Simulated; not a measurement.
## Ga3Cu: convergence with smearing width

Input of the first run (smearing width 0.3 eV); the others differ in this setting and in those tied to it:

Contents of input.yaml:

```yaml
crystal:
  lattice:
    - [4.035333, 0.0, 0.0]
    - [0.0, 4.035333, 0.0]
    - [0.0, 0.0, 4.035333]
  atoms:
    - { symbol: Ga, position: [0.5, 0.5, 0.0] }
    - { symbol: Ga, position: [0.5, 0.0, 0.5] }
    - { symbol: Ga, position: [0.0, 0.5, 0.5] }
    - { symbol: Cu, position: [0.0, 0.0, 0.0] }
hamiltonian:
  xc: r2scan
  pseudopotentials: { kind: paw }
kpoints:
  mp_grid: { grid: [6, 6, 6] }
scf:
  occupations: { method: fermi_dirac, width: 0.3 }
output:
  forces: true
  stress: true
  eigenvalues: true
```

Potentials or basis: built-in PAW.

Run with:

```console
$ dft run input.yaml --threads 2 --pin off --max-ram 5632MiB --backend cpu --events-out ev --progress --plain --runs-dir out
```

The cell comes from a database or a generator and needn't be the stable form of this composition.

Hardware: 2 threads of Intel(R) Xeon(R) Platinum 8488C (Sapphire Rapids), on a shared host.

**Question.** The values tried are 0.3 eV, 0.2 eV, 0.15 eV, 0.1 eV, 0.05 eV, 0.025 eV, 0.01 eV, 0.005 eV, loosest first. From which on does the energy stay within 1 meV/atom of the tightest run that finished?

**Answer.** From 0.05 eV on.

```
smearing width  energy less the tightest run, at zero smearing (meV/atom)  pressure (GPa)  SCF cycles  CPU time (s)  peak memory (GiB)
        0.3 eV                                                      -1.59           -3.59           9             8               0.51
        0.2 eV                                                      -2.29           -3.59           9           7.8               0.51
       0.15 eV                                                      -2.24           -3.52           9           7.4               0.51
        0.1 eV                                                      -1.87           -3.42           9           7.8               0.51
       0.05 eV                                                      -0.96           -3.29           9           6.9               0.51
      0.025 eV                                                      -0.41           -3.22           9           6.7               0.51
       0.01 eV                                                      -0.08           -3.10           9           6.9               0.51
      0.005 eV                                                       0.00           -2.99           9           7.1               0.52
```

Not settled before the last step: the pressure (to 0.1 GPa). Narrower smearing needs a denser k mesh, so at a fixed mesh the narrowest width isn't the most accurate. The tightest run that finished is the yardstick and may itself not be fully converged.

Caveat, for the tightest run too: the PAW data sets come from PBE, with cores solved anew for the run's functional, which leaves a small shift of forces and pressure.
